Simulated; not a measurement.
**The first electron to leave Sn³⁺**

Aim: remove one electron from each of the outer sub-shells of Sn³⁺ ([Kr] 4d10 5s1) in turn, let the ion relax, and find the cheapest removal. The parent's configuration is the lowest that an earlier search found at this level.

Method: scalar-relativistic Kohn-Sham, LDA (Slater exchange, Perdew-Wang correlation), spin-polarised, spherical densities, finite nucleus; open shells are filled with parallel spins first. Code: a radial shooting solver on a logarithmic mesh, Libxc functionals.

1 further run of the same task is left out (set aside as unsound or not needed).

### 1 The atom as given

| Item | Value |
| --- | --- |
| element | tin (Z = 50) |
| charge | +3 |
| electrons | 47 |
| configuration | [Kr] 4d10 5s1 |
| nuclear rms radius | 4.6519 fm |

Outer shells as boxes (Hund's rule):

Sn³⁺
```
[Kr] core
4d [↑↓][↑↓][↑↓][↑↓][↑↓]
5s [↑ ]
```

### 2 The parent, Sn³⁺

From an earlier run at this level the parent has E = -6169.776317 hartree and these outer levels (eV):

```csv
level,occupation,energy (eV)
4s up,1,-163.35
4s down,1,-163.26
4p up,3,-119.25
4p down,3,-119.13
4d up,5,-55.393
4d down,5,-55.114
5s up,1,-36.929
5s down,0,-35.820
```

### 3 Remove 5s: [Kr] 4d10

Input:

```text
Z 50
configuration [Kr] 4d10
relativity scalar-relativistic
functional lda,pw
spin polarised
nucleus finite rms 4.6519 fm
c 137.035999084
```

### 4 Remove 4d: [Kr] 4d9 5s1

Input: that of step 3 with these lines changed.

```diff
@@ -1,3 +1,3 @@
 Z 50
-configuration [Kr] 4d10
+configuration [Kr] 4d9 5s1
 relativity scalar-relativistic
```

### 5 Remove 4p: [Ar] 3d10 4s2 4p5 4d10 5s1

Input: that of step 4 with these lines changed.

```diff
@@ -1,3 +1,3 @@
 Z 50
-configuration [Kr] 4d9 5s1
+configuration [Ar] 3d10 4s2 4p5 4d10 5s1
 relativity scalar-relativistic
```

### 6 Remove 4s: [Ar] 3d10 4s1 4p6 4d10 5s1

Input:

```text
Z 50
configuration [Ar] 3d10 4s1 4p6 4d10 5s1
relativity scalar-relativistic
functional lda,pw
spin polarised
nucleus finite rms 4.6519 fm
c 137.035999084
```

### 7 Ion rearranged (move 4d to 5p after a removal): [Kr] 4d9 5p1

Input:

```text
Z 50
configuration [Kr] 4d9 5p1
relativity scalar-relativistic
functional lda,pw
spin polarised
nucleus finite rms 4.6519 fm
c 137.035999084
```

What does the calculation give? Wanted: for each run, case; final configuration; Δ-SCF; −ε of the level emptied.

The runs gave:

```csv
case,final configuration,Δ-SCF (eV),−ε of the level emptied (eV)
remove 5s,[Kr] 4d10,41.828,36.929
remove 4d,[Kr] 4d9 5s1,63.795,55.114
ion rearranged (move 4d to 5p after a removal),[Kr] 4d9 5p1,74.420,-
remove 4p,[Ar] 3d10 4s2 4p5 4d10 5s1,128.82,119.13
remove 4s,[Ar] 3d10 4s1 4p6 4d10 5s1,173.39,163.26
```

What this shows: The 5s electron leaves first, at 41.828 eV; the next cheapest, 4d, costs 63.795 eV. 5s is also the highest occupied level of the parent. NIST lists 40.74 eV (measured), between the same two configurations. 

**Sources of the measured values.**

NIST reports: ionisation energy of Sn³⁺ 40.74 ± 0.04 eV.

Run times: 6 timed runs behind this took 0.26 to 0.37 s of wall time each (median 0.27 s), on one thread (processor not recorded).
